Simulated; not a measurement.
# C3H9LiOSi: a spread of methods and bases

Aim: run C3H9LiOSi under a spread of inputs, and see what each costs and gives.

Program: an electronic-structure code, Gaussian basis. Level of theory: the settings change from run to run. These are calculated values, not measurements.

## Step 1: The relaxed structure

The structure was relaxed beforehand with PBE0-D4 in a triple-zeta def2 set.

15 atoms, charge 0, spin multiplicity 1.

Atoms are counted from 1 here; the program's logs count them from 0.

Bond lengths: Li1–O2 1.616 Å, O2–Si3 1.604 Å, Si3–C4 1.883 Å, Si3–C5 1.883 Å, Si3–C6 1.883 Å, C4–H7 1.094 Å, C4–H8 1.094 Å, C4–H9 1.094 Å, C5–H10 1.094 Å, C5–H11 1.094 Å, C5–H12 1.094 Å, C6–H13 1.094 Å, C6–H14 1.094 Å, C6–H15 1.094 Å. Angles: Li1–O2–Si3 180.0°, O2–Si3–C4 111.4°, O2–Si3–C5 111.4°, O2–Si3–C6 111.4°, C4–Si3–C5 107.5°, C4–Si3–C6 107.5°, C5–Si3–C6 107.5°, Si3–C4–H7 110.9°, Si3–C4–H8 111.7°, Si3–C4–H9 110.9°, H7–C4–H8 107.8°, H7–C4–H9 107.7°, H8–C4–H9 107.8°, Si3–C5–H10 111.7°, Si3–C5–H11 110.9°, Si3–C5–H12 110.9°, H10–C5–H11 107.7°, H10–C5–H12 107.8° and more.

## Step 2: CAM-B3LYP/ANO-RCC-VTZP

Options: relativity set to none.

Input file in.yaml:

```yaml
crystal:
  periodic: [false, false, false]
  atoms:
    - {symbol: Li, position_ang: [2.143364, -0.702222, 2.718551]}
    - {symbol: O, position_ang: [1.161960, -0.382818, 1.475582]}
    - {symbol: Si, position_ang: [0.187489, -0.065039, 0.241276]}
    - {symbol: C, position_ang: [-1.363483, -1.131902, 0.299458]}
    - {symbol: C, position_ang: [1.038822, -0.391742, -1.406626]}
    - {symbol: C, position_ang: [-0.362786, 1.736135, 0.247843]}
    - {symbol: H, position_ang: [-1.107062, -2.194898, 0.261971]}
    - {symbol: H, position_ang: [-2.032733, -0.920349, -0.540039]}
    - {symbol: H, position_ang: [-1.922308, -0.957271, 1.223761]}
    - {symbol: H, position_ang: [0.379374, -0.177186, -2.253090]}
    - {symbol: H, position_ang: [1.932420, 0.230429, -1.513898]}
    - {symbol: H, position_ang: [1.350868, -1.437600, -1.483598]}
    - {symbol: H, position_ang: [0.498678, 2.407185, 0.179339]}
    - {symbol: H, position_ang: [-1.027608, 1.959946, -0.591994]}
    - {symbol: H, position_ang: [-0.898793, 1.976632, 1.170867]}
basis:
  gaussian: {orbitals: ANO-RCC-VTZP}
hamiltonian: {xc: {name: CAM-B3LYP}, pseudopotentials: {relativity: none}}
output: {forces: true}
```

Command:

```console
> dft run in.yaml --threads 2 --pin off --events-out ev --progress --plain --max-ram 32768MiB --backend cuda --devices 0, --max-vram 18GiB
```

Log (excerpt; [...] marks lines left out):

```text
Functional definition: CAM-B3LYP
  name "CAM-B3LYP"
  cite "Yanai, Tew & Handy, Chem. Phys. Lett. 393, 51 (2004) doi:10.1016/j.cplett.2004.06.011"
  cite "Iikura, Tsuneda, Yanai & Hirao, J. Chem. Phys. 115, 3540 (2001) doi:10.1063/1.1383587"
  cite "Becke, Phys. Rev. A 38, 3098 (1988) doi:10.1103/PhysRevA.38.3098"
  cite "Lee, Yang & Parr, Phys. Rev. B 37, 785 (1988) doi:10.1103/PhysRevB.37.785"
  cite "Vosko, Wilk & Nusair, Can. J. Phys. 58, 1200 (1980) doi:10.1139/p80-159"
[...]
  # Exact exchange under (alpha + beta erf(omega r))/r, Becke's under what is left of 1/r.
[...]
1954 factors; their error is unknown
695 factors; integrals over basis functions are off by at most 7.0e-6 eV
[...]
mean field -13387.24280220 eV, -491.9720987819 hartree, gradient 3.8e-5 eV, S^2 0.000000; 0 other end points of the search recorded, 0 dependent functions left out
[...]
reference -13387.24302490 eV, -491.9721069659 hartree; 26, 26 occupied and 284, 284 virtual orbitals, 1954 factors
WARN: the results are in doubt because the basis set is contracted for relativity, which is off
Total energy: -13387.24302490 eV, -491.9721069659 hartree
Atom 0 at     2.143364    -0.702222     2.718551 Å, force    -0.019507     0.006259    -0.024677 eV/Å
Atom 1 at     1.161960    -0.382818     1.475582 Å, force     0.098540    -0.031989     0.124769 eV/Å
Atom 2 at     0.187489    -0.065039     0.241276 Å, force    -0.126202     0.041059    -0.159859 eV/Å
Atom 3 at    -1.363483    -1.131902     0.299458 Å, force    -0.055281    -0.053388     0.021855 eV/Å
Atom 4 at     1.038822    -0.391742    -1.406626 Å, force     0.053860    -0.019716    -0.055686 eV/Å
Atom 5 at    -0.362786     1.736135     0.247843 Å, force    -0.009845     0.076957     0.019435 eV/Å
Atom 6 at    -1.107062    -2.194898     0.261971 Å, force    -0.032745     0.093980     0.005460 eV/Å
Atom 7 at    -2.032733    -0.920349    -0.540039 Å, force     0.058210    -0.022976     0.078931 eV/Å
Atom 8 at    -1.922308    -0.957271     1.223761 Å, force     0.044726    -0.023639    -0.085864 eV/Å
Atom 9 at     0.379374    -0.177186    -2.253090 Å, force     0.064370    -0.021092     0.074567 eV/Å
Atom 10 at     1.932420     0.230429    -1.513898 Å, force    -0.078385    -0.061611     0.001610 eV/Å
Atom 11 at     1.350868    -1.437600    -1.483598 Å, force    -0.023140     0.096931    -0.001383 eV/Å
Atom 12 at     0.498678     2.407185     0.179339 Å, force    -0.084049    -0.053020     0.008085 eV/Å
Atom 13 at    -1.027608     1.959946    -0.591994 Å, force     0.060712    -0.015717     0.078819 eV/Å
Atom 14 at    -0.898793     1.976632     1.170867 Å, force     0.048737    -0.012038    -0.086061 eV/Å
Dipole moment:     0.830191    -0.270270     1.051462 e Å
In doubt: the basis set is contracted for relativity, which is off
```

It took 17 s on 1 × H100 (card shared with other runs) with 2 threads of AMD EPYC 7R13, shared host; peak host memory 1.3 GiB.

Largest force 0.208 eV/Å, dipole 6.56 D. The log holds a warning on this run.

## Step 3: r2SCANh/def2-TZVPD

This run has atoms shaken by 0.08 Å, a point charge of -1.00 e beside it.

Input file in.yaml:

```yaml
crystal:
  periodic: [false, false, false]
  atoms:
    - {symbol: Li, position_ang: [2.081556, -0.538861, 2.623870]}
    - {symbol: O, position_ang: [1.107755, -0.408362, 1.430195]}
    - {symbol: Si, position_ang: [0.421454, -0.008326, 0.296322]}
    - {symbol: C, position_ang: [-1.390856, -1.067805, 0.219324]}
    - {symbol: C, position_ang: [1.069717, -0.357094, -1.419218]}
    - {symbol: C, position_ang: [-0.290162, 1.818819, 0.227742]}
    - {symbol: H, position_ang: [-0.949379, -2.210314, 0.334060]}
    - {symbol: H, position_ang: [-2.026869, -0.958291, -0.564068]}
    - {symbol: H, position_ang: [-1.884183, -0.923847, 1.300285]}
    - {symbol: H, position_ang: [0.408967, -0.172001, -2.365651]}
    - {symbol: H, position_ang: [2.074376, 0.189144, -1.516364]}
    - {symbol: H, position_ang: [1.470343, -1.530593, -1.328361]}
    - {symbol: H, position_ang: [0.444415, 2.325621, 0.081721]}
    - {symbol: H, position_ang: [-1.093244, 1.904171, -0.632774]}
    - {symbol: H, position_ang: [-0.888319, 2.037707, 1.125013]}
basis:
  gaussian: {orbitals: def2-TZVPD, point_charges: [{charge: -1.00, position_ang: [6.382, 0.778, 0.803]}]}
hamiltonian: {xc: {name: r2SCANh}}
output: {forces: true}
```

Launched as before.

Log (excerpt; [...] marks lines left out):

```text
Functional definition: r2SCANh
  name "r2SCANh"
  cite "Bursch, Neugebauer, Ehlert & Grimme, J. Chem. Phys. 156, 134105 (2022) doi:10.1063/5.0086040"
  cite "Furness, Kaplan, Ning, Perdew & Sun, J. Phys. Chem. Lett. 11, 8208 (2020) doi:10.1021/acs.jpclett.0c02405"
  cite "Furness, Kaplan, Ning, Perdew & Sun, J. Phys. Chem. Lett. 11, 9248 (2020) doi:10.1021/acs.jpclett.0c03077"
  parent r2scan
[...]
1605 factors; their error is unknown
[...]
mean field -13385.56323983 eV, -491.9103760029 hartree, gradient 7.0e-5 eV, S^2 0.000000; 0 other end points of the search recorded, 0 dependent functions left out
[...]
reference -13385.56326173 eV, -491.9103768079 hartree; 26, 26 occupied and 266, 266 virtual orbitals, 1605 factors
Total energy: -13385.56326173 eV, -491.9103768079 hartree
Atom 0 at     2.081556    -0.538861     2.623870 Å, force     1.609674    -0.110475     1.361042 eV/Å
[...]
Atom 5 at    -0.290162     1.818819     0.227742 Å, force    -9.752231    -7.245368     0.543393 eV/Å
Atom 6 at    -0.949379    -2.210314     0.334060 Å, force    -1.354199     2.474718    -0.657560 eV/Å
Atom 7 at    -2.026869    -0.958291    -0.564068 Å, force    -1.969866     0.221766    -2.212843 eV/Å
Atom 8 at    -1.884183    -0.923847     1.300285 Å, force     0.610252    -0.112203    -2.430033 eV/Å
Atom 9 at     0.408967    -0.172001    -2.365651 Å, force     1.226477    -0.495070     1.969583 eV/Å
Atom 10 at     2.074376     0.189144    -1.516364 Å, force    -1.305468    -0.536396    -0.278629 eV/Å
Atom 11 at     1.470343    -1.530593    -1.328361 Å, force    -1.272045     2.794419    -0.668839 eV/Å
Atom 12 at     0.444415     2.325621     0.081721 Å, force     8.360562     6.992432    -1.627078 eV/Å
Atom 13 at    -1.093244     1.904171    -0.632774 Å, force     1.870299    -0.248645     1.384913 eV/Å
Atom 14 at    -0.888319     2.037707     1.125013 Å, force     0.609368     0.153429    -0.043997 eV/Å
Dipole moment:     1.536182    -0.046011     1.260085 e Å
```

It took 9.5 s on 1 × H100 (card shared with other runs) with 2 threads of AMD EPYC 7R13, shared host; peak host memory 0.88 GiB.

Largest force 17.602 eV/Å, dipole 9.55 D.

## Step 4: rPW86-PBE/def2-SVPD

Options: charge -1, multiplicity 2, restricted open-shell orbitals, D3(BJ) with three-body dispersion, the search for lower states set to full.

Input file in.yaml:

```yaml
crystal:
  periodic: [false, false, false]
  atoms:
    - {symbol: Li, position_ang: [2.143364, -0.702222, 2.718551]}
    - {symbol: O, position_ang: [1.161960, -0.382818, 1.475582]}
    - {symbol: Si, position_ang: [0.187489, -0.065039, 0.241276]}
    - {symbol: C, position_ang: [-1.363483, -1.131902, 0.299458]}
    - {symbol: C, position_ang: [1.038822, -0.391742, -1.406626]}
    - {symbol: C, position_ang: [-0.362786, 1.736135, 0.247843]}
    - {symbol: H, position_ang: [-1.107062, -2.194898, 0.261971]}
    - {symbol: H, position_ang: [-2.032733, -0.920349, -0.540039]}
    - {symbol: H, position_ang: [-1.922308, -0.957271, 1.223761]}
    - {symbol: H, position_ang: [0.379374, -0.177186, -2.253090]}
    - {symbol: H, position_ang: [1.932420, 0.230429, -1.513898]}
    - {symbol: H, position_ang: [1.350868, -1.437600, -1.483598]}
    - {symbol: H, position_ang: [0.498678, 2.407185, 0.179339]}
    - {symbol: H, position_ang: [-1.027608, 1.959946, -0.591994]}
    - {symbol: H, position_ang: [-0.898793, 1.976632, 1.170867]}
basis:
  gaussian: {orbitals: def2-SVPD}
total_charge: -1
magnetization: {spin_polarized: false, initial_magnetization: 1}
hamiltonian: {xc: {name: rPW86-PBE}, dispersion: d3bjatm}
scf: {lower_state_search: full}
output: {forces: true}
```

Command:

```console
> dft run in.yaml --threads 2 --pin off --events-out ev --progress --plain --max-ram 32768MiB --backend cpu
```

Log (excerpt; [...] marks lines left out):

```text
Functional definition: rPW86-PBE
  name "rPW86-PBE"
  cite "Murray, Lee & Langreth, J. Chem. Theory Comput. 5, 2754 (2009) doi:10.1021/ct900365q"
  cite "Perdew, Burke & Ernzerhof, Phys. Rev. Lett. 77, 3865 (1996) doi:10.1103/PhysRevLett.77.3865"
  parent pbe
[...]
1645 factors; their error is unknown
[...]
mean field -13405.09495139 eV, -492.6281531637 hartree, gradient 2.5e-5 eV, S^2 0.750000; 5 other end points of the search recorded, 0 dependent functions left out
[...]
reference -13405.09512244 eV, -492.6281594498 hartree; 27, 26 occupied and 164, 165 virtual orbitals, 1645 factors
Total energy: -13405.43832479 eV, -492.6407719037 hartree
Atom 0 at     2.143364    -0.702222     2.718551 Å, force     0.654260    -0.213000     0.828663 eV/Å
Atom 1 at     1.161960    -0.382818     1.475582 Å, force     0.080769    -0.026690     0.102329 eV/Å
[...]
Atom 5 at    -0.362786     1.736135     0.247843 Å, force    -0.121289     0.113882    -0.121520 eV/Å
Atom 6 at    -1.107062    -2.194898     0.261971 Å, force     0.117262    -0.389356     0.005836 eV/Å
Atom 7 at    -2.032733    -0.920349    -0.540039 Å, force    -0.322447     0.076643    -0.371895 eV/Å
Atom 8 at    -1.922308    -0.957271     1.223761 Å, force    -0.181441     0.064079     0.358296 eV/Å
Atom 9 at     0.379374    -0.177186    -2.253090 Å, force    -0.279108     0.089977    -0.402706 eV/Å
Atom 10 at     1.932420     0.230429    -1.513898 Å, force     0.339012     0.224335    -0.011234 eV/Å
Atom 11 at     1.350868    -1.437600    -1.483598 Å, force     0.125928    -0.386652    -0.000221 eV/Å
Atom 12 at     0.498678     2.407185     0.179339 Å, force     0.334024     0.231855    -0.005146 eV/Å
Atom 13 at    -1.027608     1.959946    -0.591994 Å, force    -0.304295     0.128598    -0.372911 eV/Å
Atom 14 at    -0.898793     1.976632     1.170867 Å, force    -0.177915     0.074228     0.358097 eV/Å
Dipole moment:    -1.727823     0.562761    -2.188327 e Å
```

Run time: 65 s. Hardware: 2 threads of AMD EPYC 7R13, shared host; peak memory 0.85 GiB.

Largest force 1.077 eV/Å.

## Step 5: LC-wPBE/ANO-RCC-VTZP

This run has atoms shaken by 0.08 Å, a grid of angular degree 11, high accuracy.

Input file in.yaml:

```yaml
crystal:
  periodic: [false, false, false]
  atoms:
    - {symbol: Li, position_ang: [2.066186, -0.737388, 2.858146]}
    - {symbol: O, position_ang: [1.175886, -0.317886, 1.381842]}
    - {symbol: Si, position_ang: [0.254425, -0.082628, 0.246844]}
    - {symbol: C, position_ang: [-1.320860, -1.192834, 0.370967]}
    - {symbol: C, position_ang: [1.018064, -0.313714, -1.616833]}
    - {symbol: C, position_ang: [-0.302667, 1.646146, 0.228217]}
    - {symbol: H, position_ang: [-1.104062, -2.283135, 0.262028]}
    - {symbol: H, position_ang: [-1.990851, -1.000323, -0.552292]}
    - {symbol: H, position_ang: [-1.923727, -0.960836, 1.249154]}
    - {symbol: H, position_ang: [0.293872, -0.129802, -2.254462]}
    - {symbol: H, position_ang: [1.818254, 0.265818, -1.588229]}
    - {symbol: H, position_ang: [1.386251, -1.418101, -1.578450]}
    - {symbol: H, position_ang: [0.411103, 2.374456, 0.277701]}
    - {symbol: H, position_ang: [-1.115078, 2.142873, -0.623434]}
    - {symbol: H, position_ang: [-0.765376, 1.938018, 1.297391]}
basis:
  gaussian: {orbitals: ANO-RCC-VTZP, final_grid: {core_spheres: 5, valence_spheres: 4, degree: 11}}
hamiltonian: {xc: {name: LC-wPBE}}
accuracy: high
output: {forces: true}
```

Command:

```console
> dft run in.yaml --threads 2 --pin off --events-out ev --progress --plain --max-ram 32768MiB --backend cuda --devices 0, --max-vram 18GiB
```

Log (excerpt; [...] marks lines left out):

```text
Functional definition: LC-wPBE
  name "LC-wPBE"
  cite "Vydrov & Scuseria, J. Chem. Phys. 125, 234109 (2006) doi:10.1063/1.2409292"
  cite "Heyd & Scuseria, J. Chem. Phys. 120, 7274 (2004) doi:10.1063/1.1668634"
  cite "Ernzerhof & Perdew, J. Chem. Phys. 109, 3313 (1998) doi:10.1063/1.476928"
  cite "Perdew, Burke & Ernzerhof, Phys. Rev. Lett. 77, 3865 (1996) doi:10.1103/PhysRevLett.77.3865"
  parent pbe
[...]
5942 factors; integrals over basis functions are off by at most 3.7e-9 eV
1338 factors; integrals over basis functions are off by at most 1.8e-9 eV
[...]
mean field -13404.64770922 eV, -492.6117173174 hartree, gradient 5.1e-8 eV, S^2 0.000000; 0 other end points of the search recorded, 0 dependent functions left out
[...]
reference -13404.64770924 eV, -492.6117173180 hartree; 26, 26 occupied and 284, 284 virtual orbitals, 5942 factors
[...]
Atom 5 at    -0.302667     1.646146     0.228217 Å, force    -5.751409     2.426931     0.581233 eV/Å
Atom 6 at    -1.104062    -2.283135     0.262028 Å, force    -0.056077     0.775681     0.530025 eV/Å
Atom 7 at    -1.990851    -1.000323    -0.552292 Å, force     0.998410    -0.053191     1.450989 eV/Å
Atom 8 at    -1.923727    -0.960836     1.249154 Å, force     0.093937    -0.248533     0.088974 eV/Å
Atom 9 at     0.293872    -0.129802    -2.254462 Å, force    -3.135434     0.887798    -3.470794 eV/Å
Atom 10 at     1.818254     0.265818    -1.588229 Å, force     3.518978     2.845646    -0.504307 eV/Å
Atom 11 at     1.386251    -1.418101    -1.578450 Å, force    -0.747218     1.876982    -0.606939 eV/Å
Atom 12 at     0.411103     2.374456     0.277701 Å, force     2.693466     1.696689    -0.496940 eV/Å
Atom 13 at    -1.115078     2.142873    -0.623434 Å, force     2.288016    -1.914298     2.486197 eV/Å
Atom 14 at    -0.765376     1.938018     1.297391 Å, force     0.350644    -1.026279    -2.244970 eV/Å
Dipole moment:     0.923248    -0.309482     1.503358 e Å
```

Wall time 80 s (1 × H100 (card shared with other runs) with 2 threads of AMD EPYC 7R13, shared host); peak host memory 2 GiB.

Largest force 8.466 eV/Å, dipole 8.60 D.

## Step 6: PBEsol/6-31G*

Options: high accuracy.

Input file in.yaml:

```yaml
crystal:
  periodic: [false, false, false]
  atoms:
    - {symbol: Li, position_ang: [2.143364, -0.702222, 2.718551]}
    - {symbol: O, position_ang: [1.161960, -0.382818, 1.475582]}
    - {symbol: Si, position_ang: [0.187489, -0.065039, 0.241276]}
    - {symbol: C, position_ang: [-1.363483, -1.131902, 0.299458]}
    - {symbol: C, position_ang: [1.038822, -0.391742, -1.406626]}
    - {symbol: C, position_ang: [-0.362786, 1.736135, 0.247843]}
    - {symbol: H, position_ang: [-1.107062, -2.194898, 0.261971]}
    - {symbol: H, position_ang: [-2.032733, -0.920349, -0.540039]}
    - {symbol: H, position_ang: [-1.922308, -0.957271, 1.223761]}
    - {symbol: H, position_ang: [0.379374, -0.177186, -2.253090]}
    - {symbol: H, position_ang: [1.932420, 0.230429, -1.513898]}
    - {symbol: H, position_ang: [1.350868, -1.437600, -1.483598]}
    - {symbol: H, position_ang: [0.498678, 2.407185, 0.179339]}
    - {symbol: H, position_ang: [-1.027608, 1.959946, -0.591994]}
    - {symbol: H, position_ang: [-0.898793, 1.976632, 1.170867]}
basis:
  gaussian: {orbitals: "6-31G*"}
hamiltonian: {xc: {name: PBEsol}}
accuracy: high
```

Command:

```console
> dft run in.yaml --threads 2 --pin off --events-out ev --progress --plain --max-ram 32768MiB --backend cpu
```

Log:

```text
Functional definition: PBEsol
  name "PBEsol"
  cite "Perdew et al., Phys. Rev. Lett. 100, 136406 (2008) doi:10.1103/PhysRevLett.100.136406"
  cite "Perdew, Burke & Ernzerhof, Phys. Rev. Lett. 77, 3865 (1996) doi:10.1103/PhysRevLett.77.3865"
  parent pbesol
  exchange = pbesol_x
  correlation = pbesol_c
2664 factors; integrals over basis functions are off by at most 3.8e-9 eV
mean field evaluation 1: about -13317.9521 eV, gradient 1.0e2 eV
mean field evaluation 2: about -13106.0909 eV, gradient 2.2e2 eV
mean field evaluation 4: about -13338.6970 eV, gradient 2.5e1 eV
mean field evaluation 8: about -13340.4447 eV, gradient 8.8e-1 eV
mean field evaluation 16: about -13340.4325 eV, gradient 1.4e-4 eV
mean field -13340.43251989 eV, -490.2518526360 hartree, gradient 9.5e-9 eV, S^2 0.000000; 0 other end points of the search recorded, 0 dependent functions left out
reference -13340.43252509 eV, -490.2518528272 hartree; 26, 26 occupied and 86, 86 virtual orbitals, 2664 factors
Total energy: -13340.43252509 eV, -490.2518528272 hartree
```

Wall time 6.5 s (2 threads of AMD EPYC 7R13, shared host).

## Step 7: r2SCANh/def2-SVPD

Options: D3(BJ) with three-body dispersion.

in.yaml, as its differences from that of step 6:

```diff
@@ -19,4 +19,3 @@
 basis:
-  gaussian: {orbitals: "6-31G*"}
-hamiltonian: {xc: {name: PBEsol}}
-accuracy: high
+  gaussian: {orbitals: def2-SVPD}
+hamiltonian: {xc: {name: r2SCANh}, dispersion: d3bjatm}
```

Launched as before.

Log (excerpt; [...] marks lines left out):

```text
Functional definition: r2SCANh
  name "r2SCANh"
  cite "Bursch, Neugebauer, Ehlert & Grimme, J. Chem. Phys. 156, 134105 (2022) doi:10.1063/5.0086040"
  cite "Furness, Kaplan, Ning, Perdew & Sun, J. Phys. Chem. Lett. 11, 8208 (2020) doi:10.1021/acs.jpclett.0c02405"
  cite "Furness, Kaplan, Ning, Perdew & Sun, J. Phys. Chem. Lett. 11, 9248 (2020) doi:10.1021/acs.jpclett.0c03077"
  parent r2scan
[...]
1645 factors; their error is unknown
[...]
mean field -13380.25531448 eV, -491.7153133444 hartree, gradient 1.7e-5 eV, S^2 0.000000; 0 other end points of the search recorded, 0 dependent functions left out
reference -13380.25533423 eV, -491.7153140703 hartree; 26, 26 occupied and 165, 165 virtual orbitals, 1645 factors
Total energy: -13380.36173158 eV, -491.7192241006 hartree
```

Wall time 7 s (2 threads of AMD EPYC 7R13, shared host).

(Part 1 of 2 ends here.)
